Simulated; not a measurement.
# Nb5B6: one candidate structure, part 3 of 3

Where does Nb5B6 go from the start given, structure listed in a database for this formula (Cmmm, No. 65)?

DFT PBE, scalar-relativistic, plane waves, PAW.

## (4) The same system, input altered

input.yaml reads:

```yaml
crystal:
  lattice:
    - [1.5789470205, -11.4223878962, 0.0]
    - [1.5789470205, 11.4223878962, 0.0]
    - [0.0, 0.0, 3.3119417051]
  atoms:
    - { symbol: Nb, position: [0.0, 0.0, 0.0] }
    - { symbol: Nb, position: [0.3858286586, 0.6141713414, 0.0] }
    - { symbol: Nb, position: [0.6141713414, 0.3858286586, 0.0] }
    - { symbol: Nb, position: [0.1943854415, 0.8056145585, 0.5] }
    - { symbol: Nb, position: [0.8056145585, 0.1943854415, 0.5] }
    - { symbol: B, position: [0.0816845961, 0.9183154039, 0.5] }
    - { symbol: B, position: [0.9183154039, 0.0816845961, 0.5] }
    - { symbol: B, position: [0.2725608045, 0.7274391955, 0.0] }
    - { symbol: B, position: [0.7274391955, 0.2725608045, 0.0] }
    - { symbol: B, position: [0.460305355, 0.539694645, 0.5] }
    - { symbol: B, position: [0.539694645, 0.460305355, 0.5] }
basis:
  ecutwfc: 420
kpoints:
  mp_grid: { grid: [12, 12, 12] }
hamiltonian:
  xc: pbe
scf:
  occupations: { method: gaussian, width: 0.1 }
  mixing: { algorithm: anderson, beta: 1.5, ndim: 1, preconditioner: none }
  max_iter: 50
output:
  forces: true
  eigenvalues: true
  stress: true
```

The run is started by

```bash
$ dft run input.yaml --threads 4 --pin off --max-ram 10240MiB --backend cpu --events-out ev --progress --plain --runs-dir out
```

Standard output:

```text
Error: invalid value for `scf.mixing.beta`: must be finite and in (0, 1]; got 1.5
```

Run time: 0.02 s. Hardware: 4 threads of Arm Neoverse V1, shared host; peak memory 0.031 GiB.

## (5) Diagnosis

Nothing was computed: the input was turned down at the start. It says: «invalid value for `scf.mixing.beta`: must be finite and in (0, 1]; got 1.5»

In the input, scf.mixing.beta is 1.5. A value lies outside the range that the key allows.

The cure: delete scf.mixing.beta (the default then holds).

## (6) Results

The summary covers parts 1 to 3. Changes of volume or cell count from the first structure of part 1.

Formation energies count from the elements, computed with the same settings in runs not shown here.

```
                          quantity                                                                       value
               cell (conventional)  a = 3.158 Å, b = 22.845 Å, c = 3.312 Å, α = 90.00°, β = 90.00°, γ = 90.00°
                       space group                                                               Cmmm (No. 65)
                            volume                                                               10.86 Å³/atom
                   gap on the mesh                                                                none (metal)
formation energy from the elements                                                              -0.796 eV/atom
```

What this shows: The space group stayed Cmmm, and from the first guess the volume went from 10.93 to 10.86 Å³/atom. With -0.80 eV/atom it lies under the elements, which doesn't yet make it stable against other compounds of them.
